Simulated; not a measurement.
# InSe: an axial (c/a) deformation path, part 2 of 2

Aim: for InSe, follow an axial (c/a) deformation at fixed volume.

DFT r2SCAN, scalar-relativistic, plane waves, PAW.

## 8. Point ρ = 1.200

Input file input.yaml:

```yaml
crystal:
  lattice:
    - [5.472470289, -1.9296408601, -0.0867844175]
    - [5.472470289, 1.9296408601, -0.0867844175]
    - [-1.545541292, 0.0, 5.4229156355]
  atoms:
    - { symbol: In, position: [0.8881706587, 0.8881706587, 0.0478327468] }
    - { symbol: In, position: [0.1118293413, 0.1118293413, 0.9521672532] }
    - { symbol: Se, position: [0.6618440279, 0.6618440279, 0.6685497164] }
    - { symbol: Se, position: [0.3381559721, 0.3381559721, 0.3314502836] }
basis:
  ecutwfc: 500
kpoints:
  mp_grid: { grid: [8, 8, 6] }
hamiltonian:
  xc: r2scan
scf:
  occupations: { method: gaussian, width: 0.05 }
output:
  forces: true
  stress: true
  eigenvalues: true
```

Launch:

```
dft run input.yaml --threads 1 --pin off --max-ram 2560MiB --backend cpu --events-out ev --progress --plain --runs-dir out
```

Log (excerpt; [...] marks lines left out):

```text
Warning: RAYON_NUM_THREADS=1 ignored (pool sized by the plan → 1); use --threads N
[...]
Pseudopotentials: kind: paw
Pseudopotential: In, paw, valence charge 13, recommended cutoff 500 eV (meta_gga), In.paw
Pseudopotential: Se, paw, valence charge 16, recommended cutoff 500 eV (meta_gga), Se.paw
Functional definition: r2SCAN
[...]
Crystal: 4 atoms, lattice volume = 114.013 Å³
Basis set: ecut = 500 eV, 2915 PW (Γ), exchange–correlation on 180×180×180 points (64 copies of the dense FFT grid, shifted against one another)
Bands: 35, of which v1, the nominal top of the filled ones, is band 29 counted from 1 (28 counted from 0)
Symmetry: 4 space group operations
Space group: C2/m (ITA 12), of the structure as read, at distance tolerance 4.8e-5 Å
k-points: 114 of 384
[...]
SCF iter   1: F=—  HF=-22182.202782 eV  |F-HF|=—  |Δ(HF+E_count)|=         —  Δρ=7.05e-3  dr2=6.45e-2  dr2_τ=1.50e-2  ethr=1.77e-3  ⟨swp⟩=6.8  Hψ=17291  notcnv=0
[...]
SCF iter   7: F=-22182.209741 eV  HF=-22182.209741 eV  |F-HF|=1.53e-8  |Δ(HF+E_count)|=   3.61e-7  Δρ=4.02e-6  dr2=1.82e-8  dr2_τ=6.71e-10  ethr=1.72e-10  ⟨swp⟩=7.6  Hψ=15994  notcnv=0
[...]
SCF converged after 7 iterations
Free energy (F): -22182.209741 eV
[...]
E sigma→0 (E₀):  -22182.209741 eV
Fermi energy:    7.843252 eV
[...]
--- Forces (eV/Å), atoms counted from 1 ---
  atom   1  In    -0.80584992     0.00000000     0.24924631
  atom   2  In     0.80584992     0.00000000    -0.24924631
  atom   3  Se     0.29272274     0.00000000     0.82063023
  atom   4  Se    -0.29272274     0.00000000    -0.82063023
[...]
--- Stress (GPa, compression-positive) ---
        4.321014       0.000000      -2.328725
        0.000000       3.184236       0.000000
       -2.328725       0.000000      -3.040036
  P = ⅓ Tr σ = 1.4884 GPa (14.884 kbar)
--- Band table (eV; the first three rows and the last of 114) ---
[...]
```

Wall time 52 s (1 thread of Arm Neoverse V2, shared host); peak memory 1 GiB.

## 9. ρ = 0.920

input.yaml: that of step 8 with these lines changed.

```diff
@@ -2,5 +2,5 @@
   lattice:
-    - [5.472470289, -1.9296408601, -0.0867844175]
-    - [5.472470289, 1.9296408601, -0.0867844175]
-    - [-1.545541292, 0.0, 5.4229156355]
+    - [5.9792661507, -2.1083415109, -0.0726963836]
+    - [5.9792661507, 2.1083415109, -0.0726963836]
+    - [-1.6886711565, 0.0, 4.5425937846]
   atoms:
```

Launch:

```
dft run input.yaml --threads 1 --pin off --max-ram 2560MiB --backend cpu --events-out ev --progress --plain --runs-dir out
```

Log (excerpt; [...] marks lines left out):

```text
[...]
SCF converged after 7 iterations
Free energy (F): -22182.439922 eV
[...]
E sigma→0 (E₀):  -22182.439922 eV
Fermi energy:    7.654350 eV
[...]
--- Forces (eV/Å), atoms counted from 1 ---
  atom   1  In     0.20988774     0.00000000    -0.05669808
  atom   2  In    -0.20988774    -0.00000000     0.05669808
  atom   3  Se    -0.17847480     0.00000000    -0.26976567
  atom   4  Se     0.17847480    -0.00000000     0.26976567
[...]
--- Stress (GPa, compression-positive) ---
       -2.019487      -0.000000       1.057372
       -0.000000      -1.223823       0.000000
        1.057372       0.000000       1.039890
  P = ⅓ Tr σ = -0.7345 GPa (-7.345 kbar)
--- Band table (eV; the first three rows and the last of 114) ---
[...]
```

Run time: 51 s. Hardware: 1 thread of Arm Neoverse V2, shared host; peak memory 0.98 GiB.

## 10. Changed: mp_grid.grid [6, 6, 5], dr2_threshold 1.0e-08, chi_scale 0.0

input.yaml: that of step 9 with these lines changed.

```diff
@@ -13,3 +13,3 @@
 kpoints:
-  mp_grid: { grid: [8, 8, 6] }
+  mp_grid: { grid: [6, 6, 5] }
 hamiltonian:
@@ -18,5 +18,7 @@
   occupations: { method: gaussian, width: 0.05 }
+  convergence: { dr2_threshold: 1.0e-08 }
+  initial_density: { chi_scale: 0.0 }
 output:
   forces: true
+  eigenvalues: true
   stress: true
-  eigenvalues: true
```

Launch:

```
dft run input.yaml --threads 1 --pin off --max-ram 2560MiB --backend cpu --events-out ev --progress --plain --runs-dir out
```

Log (excerpt; [...] marks lines left out):

```text
Warning: output.stress: scf.convergence.dr2_threshold = 1e-8 eV is looser than the 4e-10 eV advised for a printed stress (1e-10 eV for each atom of the cell: 4). What an SCF threshold leaves in a stress goes as its square root, and in the free energy as the threshold itself, and one [...]
Warning: RAYON_NUM_THREADS=1 ignored (pool sized by the plan → 1); use --threads N
[...]
Pseudopotentials: kind: paw
Pseudopotential: In, paw, valence charge 13, recommended cutoff 500 eV (meta_gga), In.paw
Pseudopotential: Se, paw, valence charge 16, recommended cutoff 500 eV (meta_gga), Se.paw
Functional definition: r2SCAN
[...]
Crystal: 4 atoms, lattice volume = 114.013 Å³
Basis set: ecut = 500 eV, 2899 PW (Γ), exchange–correlation on 192×192×144 points (64 copies of the dense FFT grid, shifted against one another)
Bands: 35, of which v1, the nominal top of the filled ones, is band 29 counted from 1 (28 counted from 0)
Symmetry: 4 space group operations
Space group: C2/m (ITA 12), of the structure as read, at distance tolerance 4.8e-5 Å
k-points: 55 of 180
[...]
SCF iter   1: F=—  HF=-22182.756907 eV  |F-HF|=—  |Δ(HF+E_count)|=         —  Δρ=3.25e-2  dr2=2.06e0  dr2_τ=3.32e-2  ethr=3.10e-3  ⟨swp⟩=7.0  Hψ=7931  notcnv=0
[...]
SCF iter   9: F=-22182.439935 eV  HF=-22182.439935 eV  |F-HF|=9.09e-11  |Δ(HF+E_count)|=   1.06e-8  Δρ=9.99e-7  dr2=1.14e-9  dr2_τ=1.74e-10  ethr=1.72e-11  ⟨swp⟩=8.7  Hψ=6857  notcnv=0
[...]
SCF converged after 9 iterations
Free energy (F): -22182.439935 eV
[...]
E sigma→0 (E₀):  -22182.439935 eV
Fermi energy:    7.633962 eV
[...]
--- Forces (eV/Å), atoms counted from 1 ---
  atom   1  In     0.20926060     0.00000000    -0.05628945
  atom   2  In    -0.20926060    -0.00000000     0.05628945
  atom   3  Se    -0.17791493     0.00000000    -0.26948186
  atom   4  Se     0.17791493    -0.00000000     0.26948186
[...]
--- Stress (GPa, compression-positive) ---
       -2.025723      -0.000000       1.060397
       -0.000000      -1.211934       0.000000
        1.060397       0.000000       1.032729
  P = ⅓ Tr σ = -0.7350 GPa (-7.350 kbar)
--- Band table (eV; the first three rows and the last of 55) ---
[...]
```

Wall time 29 s (1 thread of Arm Neoverse V2, shared host); peak memory 0.83 GiB.

```csv
run,ending,energy change,pressure (GPa),gap (eV),force (eV/Å),cycles,time
step 9,converged,0,-0.7,1.35,0.32,7,51 s
variant,converged,0.0 meV/atom,-0.7,1.56,0.32,9,29 s
```

Changing the k-point mesh, convergence setting and start moves the energy by 0.0 meV/atom, and the gap on the mesh goes from 1.35 to 1.56 eV. The energy is not variational in the mesh, so the sign tells nothing. A gap read on a mesh depends on which points the mesh holds, and a coarse mesh shifts the density too. Cost: 9 SCF cycles against 7, 29 s against 51 s.

## 11. Point ρ = 1.100

input.yaml: that of step 9 with these lines changed.

```diff
@@ -2,5 +2,5 @@
   lattice:
-    - [5.9792661507, -2.1083415109, -0.0726963836]
-    - [5.9792661507, 2.1083415109, -0.0726963836]
-    - [-1.6886711565, 0.0, 4.5425937846]
+    - [5.6335168721, -1.986427293, -0.0818934898]
+    - [5.6335168721, 1.986427293, -0.0818934898]
+    - [-1.5910242515, 0.0, 5.1172952413]
   atoms:
```

Launch:

```
dft run input.yaml --threads 1 --pin off --max-ram 2560MiB --backend cpu --events-out ev --progress --plain --runs-dir out
```

Log (excerpt; [...] marks lines left out):

```text
Warning: RAYON_NUM_THREADS=1 ignored (pool sized by the plan → 1); use --threads N
[...]
Pseudopotentials: kind: paw
Pseudopotential: In, paw, valence charge 13, recommended cutoff 500 eV (meta_gga), In.paw
Pseudopotential: Se, paw, valence charge 16, recommended cutoff 500 eV (meta_gga), Se.paw
Functional definition: r2SCAN
[...]
Crystal: 4 atoms, lattice volume = 114.013 Å³
Basis set: ecut = 500 eV, 2897 PW (Γ), exchange–correlation on 180×180×160 points (64 copies of the dense FFT grid, shifted against one another)
Bands: 35, of which v1, the nominal top of the filled ones, is band 29 counted from 1 (28 counted from 0)
Symmetry: 4 space group operations
Space group: C2/m (ITA 12), of the structure as read, at distance tolerance 4.8e-5 Å
k-points: 114 of 384
[...]
SCF iter   1: F=—  HF=-22182.409195 eV  |F-HF|=—  |Δ(HF+E_count)|=         —  Δρ=6.92e-3  dr2=5.21e-2  dr2_τ=1.46e-2  ethr=1.77e-3  ⟨swp⟩=7.0  Hψ=17248  notcnv=0
[...]
SCF iter   7: F=-22182.418733 eV  HF=-22182.418733 eV  |F-HF|=1.02e-8  |Δ(HF+E_count)|=   3.60e-7  Δρ=3.88e-6  dr2=1.81e-8  dr2_τ=8.32e-10  ethr=1.72e-10  ⟨swp⟩=8.0  Hψ=15983  notcnv=0
[...]
SCF converged after 7 iterations
Free energy (F): -22182.418733 eV
[...]
E sigma→0 (E₀):  -22182.418733 eV
Fermi energy:    7.832154 eV
[...]
--- Forces (eV/Å), atoms counted from 1 ---
  atom   1  In    -0.36720824     0.00000000     0.09779590
  atom   2  In     0.36720824    -0.00000000    -0.09779590
  atom   3  Se     0.17674538     0.00000000     0.39860298
  atom   4  Se    -0.17674538    -0.00000000    -0.39860298
[...]
--- Stress (GPa, compression-positive) ---
        2.279624      -0.000000      -1.284501
       -0.000000       1.585496       0.000000
       -1.284501       0.000000      -1.448943
  P = ⅓ Tr σ = 0.8054 GPa (8.054 kbar)
--- Band table (eV; the first three rows and the last of 114) ---
[...]
```

Wall time 49 s (1 thread of Arm Neoverse V2, shared host); peak memory 0.96 GiB.

## 12. Variant: scf.algorithm density_mixing

input.yaml: that of step 11 with these lines changed.

```diff
@@ -18,5 +18,6 @@
   occupations: { method: gaussian, width: 0.05 }
+  algorithm: density_mixing
 output:
   forces: true
+  eigenvalues: true
   stress: true
-  eigenvalues: true
```

Launch:

```
dft run input.yaml --threads 1 --pin off --max-ram 2560MiB --backend cpu --events-out ev --progress --plain --runs-dir out
```

Log (excerpt; [...] marks lines left out):

```text
Warning: RAYON_NUM_THREADS=1 ignored (pool sized by the plan → 1); use --threads N
[...]
Pseudopotentials: kind: paw
Pseudopotential: In, paw, valence charge 13, recommended cutoff 500 eV (meta_gga), In.paw
Pseudopotential: Se, paw, valence charge 16, recommended cutoff 500 eV (meta_gga), Se.paw
Functional definition: r2SCAN
[...]
Crystal: 4 atoms, lattice volume = 114.013 Å³
Basis set: ecut = 500 eV, 2897 PW (Γ), exchange–correlation on 180×180×160 points (64 copies of the dense FFT grid, shifted against one another)
Bands: 35, of which v1, the nominal top of the filled ones, is band 29 counted from 1 (28 counted from 0)
Symmetry: 4 space group operations
Space group: C2/m (ITA 12), of the structure as read, at distance tolerance 4.8e-5 Å
k-points: 114 of 384
[...]
SCF iter   1: F=—  HF=-22182.409195 eV  |F-HF|=—  |Δ(HF+E_count)|=         —  Δρ=6.92e-3  dr2=5.21e-2  dr2_τ=1.46e-2  ethr=1.77e-3  ⟨swp⟩=7.0  Hψ=17248  notcnv=0
[...]
SCF iter   7: F=-22182.418733 eV  HF=-22182.418733 eV  |F-HF|=1.02e-8  |Δ(HF+E_count)|=   3.60e-7  Δρ=3.88e-6  dr2=1.81e-8  dr2_τ=8.32e-10  ethr=1.72e-10  ⟨swp⟩=8.0  Hψ=15983  notcnv=0
[...]
SCF converged after 7 iterations
Free energy (F): -22182.418733 eV
[...]
E sigma→0 (E₀):  -22182.418733 eV
Fermi energy:    7.832154 eV
[...]
--- Forces (eV/Å), atoms counted from 1 ---
  atom   1  In    -0.36720824     0.00000000     0.09779590
  atom   2  In     0.36720824    -0.00000000    -0.09779590
  atom   3  Se     0.17674538     0.00000000     0.39860298
  atom   4  Se    -0.17674538    -0.00000000    -0.39860298
[...]
--- Stress (GPa, compression-positive) ---
        2.279624      -0.000000      -1.284501
       -0.000000       1.585496       0.000000
       -1.284501       0.000000      -1.448943
  P = ⅓ Tr σ = 0.8054 GPa (8.054 kbar)
--- Band table (eV; the first three rows and the last of 114) ---
[...]
```

It took 48 s on 1 thread of Arm Neoverse V2, shared host; peak memory 0.96 GiB.

```csv
run,ending,energy change,pressure (GPa),gap (eV),force (eV/Å),cycles,time
step 11,converged,0,0.8,1.52,0.44,7,49 s
variant,converged,0.0 meV/atom,0.8,1.52,0.44,7,48 s
```

Energy and cycle count are those of the reference, so the change (solver) left the result and the number of cycles as they were.

## 13. ρ = 0.960

input.yaml: that of step 11 with these lines changed.

```diff
@@ -2,5 +2,5 @@
   lattice:
-    - [5.6335168721, -1.986427293, -0.0818934898]
-    - [5.6335168721, 1.986427293, -0.0818934898]
-    - [-1.5910242515, 0.0, 5.1172952413]
+    - [5.8950399154, -2.0786426041, -0.0747885438]
+    - [5.8950399154, 2.0786426041, -0.0747885438]
+    - [-1.6648838872, 0.0, 4.6733270265]
   atoms:
@@ -22 +22,5 @@
   eigenvalues: true
+  write_density: true
+  write_potential: true
+  elf: true
+  volumetric_format: npy
```

Launch:

```
dft run input.yaml --threads 1 --pin off --max-ram 2560MiB --backend cpu --events-out ev --progress --plain --runs-dir out
```

Log (excerpt; [...] marks lines left out):

```text
[...]
SCF converged after 7 iterations
Free energy (F): -22182.480471 eV
[...]
E sigma→0 (E₀):  -22182.480471 eV
Fermi energy:    7.678395 eV
[...]
--- Forces (eV/Å), atoms counted from 1 ---
  atom   1  In     0.11406938     0.00000000    -0.02998172
  atom   2  In    -0.11406938    -0.00000000     0.02998172
  atom   3  Se    -0.08895360     0.00000000    -0.14185013
  atom   4  Se     0.08895360    -0.00000000     0.14185013
[...]
--- Stress (GPa, compression-positive) ---
       -1.006697      -0.000000       0.523916
       -0.000000      -0.605569       0.000000
        0.523916       0.000000       0.536308
  P = ⅓ Tr σ = -0.3587 GPa (-3.587 kbar)
--- Band table (eV; the first three rows and the last of 114) ---
[...]
```

Wall time 65 s (1 thread of Arm Neoverse V2, shared host); peak memory 1 GiB.

The maps below are laid out on this run's own conventional cell (a, b, c = 11.791, 4.157, 4.961 Å).

Density in a lattice plane of the grid's cell (edges 11.79 and 4.96 Å, at 0.000 of the third edge), which holds In and Se.

Ten even steps from '0' (0.02 e/Å³) to '9' (26.35 e/Å³):
```
002200000000000000000000
000000000000000051000000
000000000000000491000000
000000000000000000000000
000000019400000000000000
000000015000000000000000
000000000000000000000220
002310000000000000001320
```
Columns run along the first of these edges and rows up along the second, over one cell in 24 and 8 even steps from the bottom left corner. Atoms in the plane (fractional): In at (0.89, 0.05), In at (0.11, 0.95), Se at (0.66, 0.67), Se at (0.34, 0.33).

ELF in the same plane.

Ten even steps from '0' (0.00) to '9' (0.86):
```
420021000000014788832336
322210000110038747962235
111100038983058538840000
000000599995059999500000
100004883585038983000111
353226974783001100001222
463323888741000000012002
720012344200000244321002
```
Columns run along the first of these edges and rows up along the second, over one cell in 24 and 8 even steps from the bottom left corner. Atoms in the plane (fractional): In at (0.89, 0.05), In at (0.11, 0.95), Se at (0.66, 0.67), Se at (0.34, 0.33).

Both are smooth fields of the valence electrons: close to the nuclei they are not physical.

Outside the cores ELF peaks at 0.87 beside Se, off the lines to its neighbours, 1.0 Å from Se; 0.81 on the Se–In line, 1.0 Å from Se; 0.81 in the shell around Se, 0.9 Å from Se.

## 14. The scan collected

All points in order; energies are free energies above the reference cell:

```csv
ρ,ΔE (meV/atom),pressure (GPa),gap on the mesh (eV),space group
0.850,49.2,-1.4,1.16,C2/m
0.920,13.4,-0.7,1.35,C2/m
0.960,3.3,-0.4,1.47,C2/m
1.000,0.0,0.0,1.53,C2/m
1.100,18.7,0.8,1.52,C2/m
1.200,71.0,1.5,1.39,C2/m
```

## 15. Results

The summary covers parts 1 to 2.

| quantity | value |
| --- | --- |
| highest point | 71.0 meV/atom at ρ = 1.200 |
| step 3, run with mixing.algorithm anderson, mixing.beta 1.5, mixing.ndim 1, preconditioner none (against step 2) | refused |
| step 7, run with mp_grid.shift [0.5, 0.5, 0.5], chi_scale 0.0 (against step 6) | -0.1 meV/atom; the gap on the mesh goes from 1.16 to 1.18 eV |
| step 10, run with mp_grid.grid [6, 6, 5], dr2_threshold 1.0e-08, chi_scale 0.0 (against step 9) | 0.0 meV/atom; the gap on the mesh goes from 1.35 to 1.56 eV |
| step 12, run with scf.algorithm density_mixing (against step 11) | 0.0 meV/atom |

In words: The undisturbed cell stays the lowest of the sampled points. No further minimum shows among the sampled points. The gap on the mesh stays between 1.16 and 1.53 eV.
